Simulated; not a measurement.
# Fe3F: a trial structure relaxed

Where does this trial cell of Fe3F go when cell and atoms are let free?

Computed with an electronic-structure code (DFT PBE, scalar-relativistic, plane waves, PAW, unless a step's input says otherwise).

## 1. Starting point

It takes space group Fm-3m (No. 225, cubic). The conventional cell has a = 5.574 Å, b = 5.574 Å, c = 5.574 Å, α = 90.00°, β = 90.00°, γ = 90.00°. Around Fe (site symmetry -43m) lie 4 Fe at 2.41 Å and 4 F at 2.41 Å. Fe (site symmetry m-3m) is surrounded by 8 Fe at 2.41 Å. F (site symmetry m-3m) is surrounded by 8 Fe at 2.41 Å.

Coordinates:

```cif
data_structure
_symmetry_space_group_name_H-M 'Fm-3m'
_symmetry_Int_Tables_number 225
_cell_length_a 5.5739
_cell_length_b 5.5739
_cell_length_c 5.5739
_cell_angle_alpha 90.000
_cell_angle_beta 90.000
_cell_angle_gamma 90.000
_cell_volume 173.17
loop_
_atom_site_label
_atom_site_type_symbol
_atom_site_symmetry_multiplicity
_atom_site_Wyckoff_symbol
_atom_site_fract_x
_atom_site_fract_y
_atom_site_fract_z
_atom_site_occupancy
Fe1 Fe 8 c 0.25000 0.75000 0.75000 1
Fe2 Fe 4 b 0.50000 0.00000 0.00000 1
F1 F 4 a 0.00000 0.00000 0.00000 1
```

The cell is invented: species swapped into a database cell of NdCd3 (Fm-3m, No. 225), with F on the Nd sites and Fe on the Cd sites. The dimensions are guesses.

## 2. A first look at the guess

input.yaml

```yaml
crystal:
  lattice:
    - [0.0, 2.78696332, 2.78696332]
    - [2.78696332, 0.0, 2.78696332]
    - [2.78696332, 2.78696332, 0.0]
  atoms:
    - { symbol: Fe, position: [0.25, 0.25, 0.25], spin: 4.0 }
    - { symbol: Fe, position: [0.75, 0.75, 0.75], spin: 4.0 }
    - { symbol: Fe, position: [0.5, 0.5, 0.5], spin: 4.0 }
    - { symbol: F, position: [0.0, 0.0, 0.0] }
basis:
  ecutwfc: 420
kpoints:
  mp_grid: { grid: [6, 6, 6] }
hamiltonian:
  xc: pbe
scf:
  occupations: { method: gaussian, width: 0.1 }
  lower_state_search: "off"
output:
  forces: true
  stress: true
  eigenvalues: true
  populations: true
magnetization:
  spin_polarized: true
```

Run with:

```bash
dft run input.yaml --threads 1 --pin off --max-ram 2048MiB --backend cpu --events-out ev --progress --plain --runs-dir out
```

The log of the run, shortened:

```text
[...]
SCF converged after 14 iterations
Magnetization: 8.3036 μB (31.6518 up, 23.3482 down)
Absolute magnetization: 8.4013 μB (∫|ρ↑−ρ↓|, with the PAW one-centre terms)
Spin contamination: 0.1150 ħ² per cell (⟨S²⟩ above its minimum at these occupations)
Per-site moments (μB) at R_I (Å): [(2.8258513615984646, 0.9956021767458606), (2.8258513615984646, 0.9956021767458606), (2.4100086690572318, 0.9956021767458606), (0.11463393034641749, 0.9956021767458606)]
Free energy (F): -14245.687548 eV
[...]
E sigma→0 (E₀):  -14245.676192 eV
Entropy (-TS):   -0.022711 eV (-5.678 meV/atom)
Fermi energy:    16.146785 eV
[...]
--- Forces (eV/Å), atoms counted from 1 ---
  atom   1  Fe    -0.00000000    -0.00000000    -0.00000000
  atom   2  Fe    -0.00000000     0.00000000    -0.00000000
  atom   3  Fe     0.00000000    -0.00000000    -0.00000000
  atom   4  F     -0.00000000     0.00000000    -0.00000000
[...]
--- Stress (GPa, compression-positive) ---
       19.251075       0.000000       0.000000
        0.000000      19.251075       0.000000
        0.000000       0.000000      19.251075
  P = ⅓ Tr σ = 19.2511 GPa (192.511 kbar)
--- Band table (eV; the first three rows and the last of 32) ---
[...]
--- Löwdin populations: 4 sites ---
  site symbol       q [e]    m [muB]
     0     Fe     15.5830     2.8947
     1     Fe     15.5830     2.8947
     2     Fe     15.8473     2.4548
     3      F      7.5613     0.1291
  spilling = 0.007734 (of n_electrons = 55.000000)
```

Wall time 5.2 s (1 thread of Arm Neoverse V2, shared host); peak memory 0.31 GiB.

Per atom:

```tsv
atom	moment in the atom's sphere (μB)	Löwdin electrons
Fe1	2.83	15.58
Fe2	2.83	15.58
Fe3	2.41	15.85
F4	0.11	7.56
```

The Löwdin counts miss 0.43 of the 55 electrons, which the atomic orbitals do not span, so they are no charges.

The probe gives pressure 19.3 GPa, largest force 0.00 eV/Å, gap on this mesh none (metal). A cheap, loose relaxation comes first.

## 3. Coarse relaxation

Edit input.yaml of step 2 so:

```diff
@@ -26 +26,6 @@
   spin_polarized: true
+relax:
+  adjacent_minimum: "off"
+  f_tol: 0.04
+  max_steps: 70
+  cell: { stress_tol: 0.4 }
```

Run with:

```bash
dft run input.yaml --threads 1 --pin off --max-ram 2048MiB --backend cpu --events-out ev --progress --plain --runs-dir out
```

The log of the run:

```text
Warning: RAYON_NUM_THREADS=1 ignored (pool sized by the plan → 1); use --threads N
Engine: dft, aarch64-unknown-linux-gnu
Pseudopotentials: kind: paw
Pseudopotential: Fe, paw, valence charge 16, recommended cutoff 420 eV (normal), Fe.paw
Pseudopotential: F, paw, valence charge 7, recommended cutoff 420 eV (normal), F.paw
Functional definition: PBE
  parameter kappa = 0.804
  parameter beta = 0.06672455060314922
  exchange = pbe_x(kappa = kappa, mu = beta*pi^2/3)
  correlation = pbe_c(beta = beta)
Crystal: 4 atoms, lattice volume = 43.294 Å³
Basis set: ecut = 420 eV, 869 PW (Γ), exchange–correlation on 54×54×54 points (8 copies of the dense FFT grid, shifted against one another)
Bands: 41, of which v1, the nominal top of the filled ones, is band 28 counted from 1 (27 counted from 0)
Symmetry: 48 space group operations
Space group: Fm-3m (ITA 225), of the structure as read, at distance tolerance 3.5e-5 Å
Magnetic group: BNS 225.116 (UNI 1618), of the structure as read, at distance tolerance 3.5e-5 Å
k-points: 16 of 216
Non-local potential: Fe, projectors of the file, l = 0: 3, l = 1: 2, l = 2: 3, l = 3: 1
Non-local potential: F, projectors of the file, l = 0: 2, l = 1: 2, l = 2: 1
PAW form: soft (Blöchl's): semilocal exchange-correlation on the pseudo side does not see the compensation charge
PAW one-centre angular grid: Fe, 590 points (default); XC on 64 Gauss nodes
PAW one-centre angular grid: F, 110 points (default); XC on 64 Gauss nodes
Initial density: superposition of atomic densities (chi_scale 0.1, normalization cell, long waves kept (reshape's long-wave potential 0.02 eV rms))
Starting moments: Σ|m| = 12 μB on 3 of 4 sites
Initial wavefunctions: pseudopotential atomic-orbital guess
Functional: x = pbe(κ = 0.804, μ = 0.2195149727645171), c = pbe(β = 0.06672455060314922)
SCF iter   1: F=—  HF=-14277.494780 eV  |F-HF|=—  |Δ(HF+E_count)|=         —  Δρ=5.24e-1 (↑3.25e-1 ↓5.24e-1)  dr2=2.97e2  dr2_m=1.73e1  M=4.613 μB ∫|m|=5.175 μB  β_m=0.30  ethr=3.10e-3  ⟨swp⟩=6.1  Hψ=4782  notcnv=0  defer=6
preconditioner: auto → Kerker (q_TF=auto, 2.839 Å⁻¹)  [metal: Δε(μ)=0.019 eV  Ē_g=12.427 eV  σ=0.100 eV  W_gap=0.11  n_scr=14 (ndim 8)  ℏωp=31.4 eV  f_vac=0.000  D(μ)=6.94/eV (n_scr^D=112)]
spin=Collinear: Kerker preconditioning applied to the charge; magnetization (m = ρ↑ − ρ↓) channel mixes plain (no charge-response kernel on spin).
SCF iter   2: F=—  HF=-14246.744867 eV  |F-HF|=—  |Δ(HF+E_count)|=    3.07e1  Δρ=1.66e-1 (↑1.66e-1 ↓7.92e-2)  dr2=6.76e0  dr2_m=2.93e0  M=8.657 μB ∫|m|=8.691 μB  β_m=0.30  ethr=3.10e-3  ⟨swp⟩=4.2  Hψ=3704  notcnv=0  defer=175
Mixer restart at iter 2: flushing history
spin-set hold released at iteration 2 (the charge has settled, or the pull on large starting moments outlasts its swing): the magnetisation degrees of freedom join the quasi-Newton model from the next iteration; the mixer history was flushed
SCF iter   3: F=—  HF=-14245.708695 eV  |F-HF|=—  |Δ(HF+E_count)|=    1.04e0  Δρ=7.53e-2 (↑7.53e-2 ↓6.59e-2)  dr2=2.26e0  dr2_m=1.43e0  M=8.528 μB ∫|m|=8.592 μB  β_m=0.40  ethr=3.10e-3  ⟨swp⟩=3.1  Hψ=2775  notcnv=0  defer=153
SCF iter   4: F=—  HF=-14245.887309 eV  |F-HF|=—  |Δ(HF+E_count)|=   1.79e-1  Δρ=6.97e-2 (↑5.21e-2 ↓6.97e-2)  dr2=2.67e0  dr2_m=7.58e-1  M=8.307 μB ∫|m|=8.389 μB  β_m=0.50  ethr=3.10e-3  ⟨swp⟩=2.2  Hψ=1855  notcnv=0  defer=153
SCF iter   5: F=—  HF=-14245.963567 eV  |F-HF|=—  |Δ(HF+E_count)|=   7.63e-2  Δρ=6.44e-2 (↑3.77e-2 ↓6.44e-2)  dr2=3.39e0  dr2_m=2.94e-1  M=8.369 μB ∫|m|=8.454 μB  β_m=0.43  ethr=3.10e-3  ⟨swp⟩=2.8  Hψ=1910  notcnv=0  defer=153
SCF iter   6: F=—  HF=-14245.716426 eV  |F-HF|=—  |Δ(HF+E_count)|=   2.47e-1  Δρ=1.13e-2 (↑1.13e-2 ↓1.10e-2)  dr2=1.59e-1  dr2_m=2.61e-3  M=8.304 μB ∫|m|=8.398 μB  β_m=0.71  ethr=3.10e-3  ⟨swp⟩=2.1  Hψ=1832  notcnv=0  defer=153
SCF iter   7: F=—  HF=-14245.702656 eV  |F-HF|=—  |Δ(HF+E_count)|=   1.38e-2  Δρ=1.06e-2 (↑5.74e-3 ↓1.06e-2)  dr2=9.60e-2  dr2_m=3.59e-3  M=8.306 μB ∫|m|=8.408 μB  β_m=0.61  ethr=2.90e-4  ⟨swp⟩=2.2  Hψ=1861  notcnv=0  defer=153
SCF iter   8: F=—  HF=-14245.689742 eV  |F-HF|=—  |Δ(HF+E_count)|=   1.29e-2  Δρ=6.34e-3 (↑2.15e-3 ↓6.34e-3)  dr2=3.10e-2  dr2_m=2.47e-3  M=8.306 μB ∫|m|=8.408 μB  β_m=0.62  ethr=1.75e-4  ⟨swp⟩=2.0  Hψ=1845  notcnv=0  defer=153
SCF iter   9: F=—  HF=-14245.687392 eV  |F-HF|=—  |Δ(HF+E_count)|=   2.35e-3  Δρ=1.08e-3 (↑7.24e-4 ↓1.08e-3)  dr2=8.25e-4  dr2_m=8.97e-5  M=8.304 μB ∫|m|=8.404 μB  β_m=0.81  ethr=5.64e-5  ⟨swp⟩=1.0  Hψ=1159  notcnv=0  defer=153
SCF iter  10: F=—  HF=-14245.687541 eV  |F-HF|=—  |Δ(HF+E_count)|=   1.49e-4  Δρ=4.02e-4 (↑2.07e-4 ↓4.02e-4)  dr2=1.31e-4  dr2_m=8.09e-6  M=8.304 μB ∫|m|=8.401 μB  β_m=0.79  ethr=1.50e-6  ⟨swp⟩=2.0  Hψ=1595  notcnv=0  defer=153
SCF iter  11: F=—  HF=-14245.687542 eV  |F-HF|=—  |Δ(HF+E_count)|=   8.53e-7  Δρ=1.11e-4 (↑6.97e-5 ↓1.11e-4)  dr2=9.55e-6  dr2_m=8.76e-7  M=8.304 μB ∫|m|=8.401 μB  β_m=0.89  ethr=2.38e-7  ⟨swp⟩=1.1  Hψ=1174  notcnv=0  defer=153
SCF iter  12: F=—  HF=-14245.687548 eV  |F-HF|=—  |Δ(HF+E_count)|=   5.66e-6  Δρ=2.68e-5 (↑1.03e-5 ↓2.68e-5)  dr2=4.06e-7  dr2_m=5.43e-8  M=8.304 μB ∫|m|=8.401 μB  β_m=0.90  ethr=1.74e-8  ⟨swp⟩=1.6  Hψ=1269  notcnv=0  defer=153
SCF iter  13: F=—  HF=-14245.687548 eV  |F-HF|=—  |Δ(HF+E_count)|=   4.08e-8  Δρ=2.34e-5 (↑8.96e-6 ↓2.34e-5)  dr2=4.22e-7  dr2_m=2.66e-8  M=8.304 μB ∫|m|=8.401 μB  β_m=0.90  ethr=1.82e-10  ⟨swp⟩=9.9  Hψ=5599  notcnv=0
SCF iter  14: F=-14245.687548 eV  HF=-14245.687548 eV  |F-HF|=4.22e-9  |Δ(HF+E_count)|=   2.42e-8  Δρ=2.07e-6 (↑1.90e-6 ↓2.07e-6)  dr2=4.80e-9  dr2_m=4.15e-11  M=8.304 μB ∫|m|=8.401 μB  ethr=1.82e-10  ⟨swp⟩=2.7  Hψ=3639  notcnv=0
SCF 1 converged in 14 iterations: F = -14245.687548 eV  dr2 = 4.80e-9
relax step   1: F+E_penalty+E_count = -14245.68754765 eV  Δ(F+E_penalty+E_count) = +0.000e0 eV  max|allowed force component| = 3.701e-17 eV/Å  Δτ_max = 0.0000 Å  P = +19.251 GPa  Ω = 43.294 Å³  (14 SCF iters, dr2 threshold 1.00e-7 eV, accepted)
[... from here on, the SCF cycles and remarks between the steps are left out ...]
relax step   2: F+E_penalty+E_count = -14245.91735919 eV  Δ(F+E_penalty+E_count) = -2.298e-1 eV  max|allowed force component| = 9.021e-17 eV/Å  Δτ_max = 0.0000 Å  P = +6.405 GPa  Ω = 46.362 Å³  energy of the carried Pulay correction = -6.457e-3 eV  (11 SCF iters, dr2 threshold 4.00e-7 eV, accepted)
relax step   3: F+E_penalty+E_count = -14245.95398211 eV  Δ(F+E_penalty+E_count) = -3.662e-2 eV  max|allowed force component| = 1.318e-16 eV/Å  Δτ_max = 0.0000 Å  P = +1.177 GPa  Ω = 48.059 Å³  energy of the carried Pulay correction = -9.843e-3 eV  (12 SCF iters, dr2 threshold 4.00e-7 eV, accepted)
relax step   4: F+E_penalty+E_count = -14245.95462592 eV  Δ(F+E_penalty+E_count) = -6.438e-4 eV  max|allowed force component| = 1.654e-16 eV/Å  Δτ_max = 0.0000 Å  P = -0.032 GPa  Ω = 48.458 Å³  energy of the carried Pulay correction = -1.062e-2 eV  (8 SCF iters, dr2 threshold 4.00e-7 eV, accepted)
relax step   5: F+E_penalty+E_count = -14245.97663009 eV  Δ(F+E_penalty+E_count) = -2.200e-2 eV  max|allowed force component| = 1.793e-16 eV/Å  Δτ_max = 0.0000 Å  P = +0.870 GPa  Ω = 48.458 Å³  stress off target by 8.70e-1 GPa  SCF on the basis re-selected at this cell (its energy is not comparable with the rows above)  (10 SCF iters)
relax step   6: F+E_penalty+E_count = -14245.97686485 eV  Δ(F+E_penalty+E_count) = -2.348e-4 eV  max|allowed force component| = 4.163e-17 eV/Å  Δτ_max = 0.0000 Å  P = +0.090 GPa  Ω = 48.749 Å³  energy of the carried Pulay correction = -6.324e-4 eV  (8 SCF iters, dr2 threshold 4.00e-7 eV, accepted)
relax step   7: F+E_penalty+E_count = -14245.97776510 eV  Δ(F+E_penalty+E_count) = -9.003e-4 eV  max|allowed force component| = 5.782e-17 eV/Å  Δτ_max = 0.0000 Å  P = +0.084 GPa  Ω = 48.749 Å³  stress off target by 8.43e-2 GPa  SCF on the basis re-selected at this cell (its energy is not comparable with the rows above)  (7 SCF iters)
basis re-selected at this cell: Δ(F+E_penalty+E_count) = -9.003e-4 eV, ΔP = -0.006 GPa vs the last step (what re-selecting the basis moved, of the pressure what is left beyond the Pulay correction that the steps carried, after the strain that the cell walked since its last selection, with what the two solves' SCF thresholds leave and, on support functions, any second-order correction that the steps lacked; it is no measure of the basis error at this ecutwfc). This SCF's stress stands 8.43e-2 GPa from its target on what of the cell is left free (relax.cell.stress_tol is 4.00e-1 GPa) and its largest allowed force component is 5.78e-17 eV/Å (relax.f_tol is 4.00e-2 eV/Å): within both
SCF converged after 7 iterations
Magnetization: 8.5233 μB (31.7617 up, 23.2383 down)
Absolute magnetization: 8.6934 μB (∫|ρ↑−ρ↓|, with the PAW one-centre terms)
Spin contamination: 0.1522 ħ² per cell (⟨S²⟩ above its minimum at these occupations)
Per-site moments (μB) at R_I (Å): [(2.9312214542410806, 1.0357746621254804), (2.93122145424108, 1.0357746621254802), (2.5323636320146443, 1.0357746621254802), (0.0885040357334519, 1.0357746621254802)]
Free energy (F): -14245.977765 eV
Harris-Foulkes:  -14245.977765 eV  (|F-HF|=5.09e-11)
Internal energy: -14245.956873 eV  (E = F + TS)
E sigma→0 (E₀):  -14245.967319 eV
Entropy (-TS):   -0.020892 eV (-5.223 meV/atom)
Fermi energy:    13.909539 eV
--- Per-component energies (eV) ---
  E_band       = -833.444546
  E_kinetic    = 1248.657153
  E_local      = -7485.942700  (includes V_loc(G=0)·N_el)
  E_nonlocal   = 747.800761
  E_hartree    = 3093.129611
  E_xc         = -426.716858
  E_vxc        = -548.577112  (∫ρ·V_xc dr)
  E_paw        = -4310.610322  (= ΣΔE_a)
  E_vpaw       = -981.646452  (= ΣTr[D̂ρ^β])
  E_aug_tail   = 0.004658  (compensation charges beyond the density's cutoff)
  E_ewald      = -7112.279177
  E_smearing   = -0.020892  (= −TS)
  E_closure    = -0.000000  (closes the sum)
  Σ components = -14245.977765   (vs F -14245.977765, Δ=0.00e0)
--- Forces (eV/Å), atoms counted from 1 ---
  atom   1  Fe     0.00000000     0.00000000    -0.00000000
  atom   2  Fe    -0.00000000    -0.00000000     0.00000000
  atom   3  Fe     0.00000000    -0.00000000    -0.00000000
  atom   4  F     -0.00000000     0.00000000     0.00000000
  max |Σ_I F_I| component: 6.48e-17 eV/Å
--- Stress (GPa, compression-positive) ---
        0.084328       0.000000       0.000000
        0.000000       0.084328      -0.000000
        0.000000      -0.000000       0.084328
  P = ⅓ Tr σ = 0.0843 GPa (0.843 kbar)
--- Band table (eV; the first three rows and the last of 32) ---
  k-point 0 ↑: bands = ["-74.6581", "-74.6454", "-73.8439", "-40.7233", "-40.7233", "-40.7233", "-40.6938", "-40.6938", "-40.6938", "-39.9114", "-39.9114", "-39.9114", "-10.0197", "7.7377", "7.7377", "7.7377", "7.8565", "9.9409", "9.9409", "11.1749", "11.1749", "11.1749", "11.6605", "11.6605", "11.6605", "12.6271", "12.6271", "12.6703", "12.6703", "12.6703", "12.8049", "12.8049", "20.8401", "20.8401", "20.8401", "22.5982", "22.5982", "22.5982", "23.8115", "27.9108", "27.9108"]
[... 3 lines left out ...]
--- Relaxed structure (5 steps of the walk, 5 accepted, 2 SCFs on fresh bases) ---
  F+E_penalty+E_count = -14245.97776510 eV   max|allowed force component| = 5.782e-17 eV/Å   (the final SCF, on the basis selected at the relaxed cell)
  cell:  # Å, volume = 48.7486 Å³
    - [-1.2738430082238975e-34, 2.899417115141526, 2.899417115141526]
    - [2.899417115141526, 9.54586104287783e-34, 2.899417115141526]
    - [2.899417115141526, 2.899417115141526, -1.855033880726051e-34]
  atoms:
    - { symbol: Fe, position: [0.25, 0.25, 0.25] }
    - { symbol: Fe, position: [0.75, 0.75, 0.75] }
    - { symbol: Fe, position: [0.5, 0.5, 0.5] }
    - { symbol: F, position: [-3.70806214959085e-33, 3.4573542062481415e-33, 2.01293790126643e-33] }
--- Löwdin populations: 4 sites ---
  site symbol       q [e]    m [muB]
     0     Fe     15.5661     2.9766
     1     Fe     15.5661     2.9766
     2     Fe     15.8430     2.5659
     3      F      7.5777     0.1053
  spilling = 0.008129 (of n_electrons = 55.000000)
```

It took 27 s on 1 thread of Arm Neoverse V2, shared host; peak memory 0.34 GiB.

The steps of the relaxation:

| step | energy from step 1 (eV/cell) | largest force component (eV/Å) | pressure (GPa) | volume (Å³) |
| --- | --- | --- | --- | --- |
| 1 | 0.0000 | 0.0000 | 19.25 | 43.29 |
| 2 | -0.2298 | 0.0000 | 6.40 | 46.36 |
| 3 | -0.2664 | 0.0000 | 1.18 | 48.06 |
| 4 | -0.2671 | 0.0000 | -0.03 | 48.46 |
| 5 | -0.2891 | 0.0000 | 0.87 | 48.46 |
| 6 | -0.2893 | 0.0000 | 0.09 | 48.75 |
| 7 | -0.2902 | 0.0000 | 0.08 | 48.75 |

Step 1 is the start. Steps 5, 7 each repeat the geometry before them on a plane-wave basis chosen anew, so the energy can jump there without any move.

Lengths and angles in the start's conventional setting:

|  | before | after | change |
| --- | --- | --- | --- |
| a (Å) | 5.574 | 5.799 | +4.0 % |
| b (Å) | 5.574 | 5.799 | +4.0 % |
| c (Å) | 5.574 | 5.799 | +4.0 % |
| volume (Å³/atom) | 10.82 | 12.19 | +12.6 % |
| shortest distance (Å) | 2.414 | 2.511 | +4.0 % |
| space group (0.01 Å) | Fm-3m | Fm-3m | same |

Forces and stress were held to the start's 48 operations: a distortion of lower symmetry was not tested.

Site by site:

```tsv
atom	moment in the atom's sphere (μB)	Löwdin electrons
Fe1	2.93	15.57
Fe2	2.93	15.57
Fe3	2.53	15.84
F4	0.09	7.58
```

The Löwdin counts miss 0.45 of the 55 electrons, which the atomic orbitals do not span, so they are no charges.

(Continued in part 2 of 3.)
